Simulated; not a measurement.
**Sc³⁺ in [Ar]: an all-electron calculation**

Aim: the levels, the sizes of the orbitals and the parts of the energy of the scandium ion Sc3+.

Method: non-relativistic Kohn-Sham, TPSS, spin-polarised, spherical densities, point nucleus. Code: a radial shooting solver on a logarithmic mesh, Libxc functionals.

### Step 1. The atom as given

```
element       : scandium (Z = 21)
charge        : +3
electrons     : 18
configuration : [Ar]
```

The outer shells:

Sc³⁺
```
[Ne] core
3s [↑↓]
3p [↑↓][↑↓][↑↓]
```

### Step 2. Self-consistent calculation

The run's settings:

```text
Z 21
configuration [Ar] 4s0 3d0 4p0 4f0
relativity non-relativistic
functional tpss,tpss
spin polarised
nucleus point
```

Q: Predict the outcome of this run.

The runs gave:

```
                        quantity                   value
                    total energy      -759.01088 hartree
exchange-correlation share of it                  5.02 %
                            −T/E                  0.9991
          highest occupied level          3p, -64.835 eV
    most extended occupied level  3p up, <r> = 1.13 bohr
 radius at density 0.001 e/bohr³               2.73 bohr
    maxima of the radial density                       3
         ionisation energy, NIST        73.489 (exp.) eV
```

**Reading.** The radial density shows 3 maxima for 3 occupied principal shells. The ratio −T/E is 0.9991; for a non-relativistic Coulomb system it is 1 up to the kinetic part of correlation. Minus the highest eigenvalue, 64.835 eV, is 88 % of the tabulated ionisation energy (73.489 eV); the potential of a semilocal functional falls off too fast, so its top eigenvalue is too shallow. 

**Sources of the measured values.**

From NIST: ionisation energy of Sc³⁺ 73.4894 eV.

Time and hardware: the run behind this took 0.12 s on one thread (processor not recorded).
